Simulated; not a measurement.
NbPd4: the effect of target pressure

NbPd4:

```
Pd Nb
1.0
     1.41760    0.81845   11.49527
    -1.41760    0.81845   11.49527
     0.00000   -1.63690   11.49527
Pd Nb
4 1
Direct
  0.60062 0.60062 0.60062
  0.19992 0.19992 0.19992
  0.80008 0.80008 0.80008
  0.39938 0.39938 0.39938
  0.00000 0.00000 0.00000
```

The cell comes from a database or a generator and needn't be the stable form of this composition.

Alike in all runs:

* Program: an electronic-structure code
* Task: relaxation of cell and atoms
* Functional: PBEsol
* Potentials or basis: built-in PAW
* Cutoff: 420 eV (not typed: the program's choice for these potentials)
* k mesh: 11 × 11 × 11
* Occupations: fermi-dirac, width 0.05 eV
* Spin: no spin polarisation

Each run relaxes the cell or the atoms first.

| target pressure | relaxed volume (Å³/atom) |
| --- | --- |
| 0 GPa | 15.08 |
| 2 GPa | 14.93 |
| 5 GPa | ? |
| 10 GPa | 14.41 |
| 20 GPa | 13.89 |
| 30 GPa | 13.46 |

What does the run with target pressure 5 GPa give?

Relaxed volume 14.72 Å³/atom.

Worked out: In Murnaghan's law V^(-B') rises as a straight line in P. The other rows fit best with B' = 4.9, V0 = 15.08 Å³/atom and B0 = 198 GPa, which gives 14.72 Å³/atom at 5 GPa, against the run's 14.72.

Caveats: the plane-wave basis is chosen anew once the cell has moved, so the energies of steps on either side of that aren't comparable; the PAW data sets come from PBE, with cores solved anew for the run's functional, which leaves a small shift of forces and pressure; the volume moved by over 15 % (some runs).

Time and hardware: 6 timed runs behind this (PBEsol cell relaxation; inputs of 5 atoms) took 1.9 to 2.2 min of wall time each (median 1.9 min), on 2 threads of AMD EPYC 7R43 (Zen 3). Launch command: `dft run input.yaml --threads 2 --pin off --max-ram 5632MiB --backend cpu --events-out ev --progress --plain --runs-dir out`. The hosts were shared with other jobs. The program was a development build.
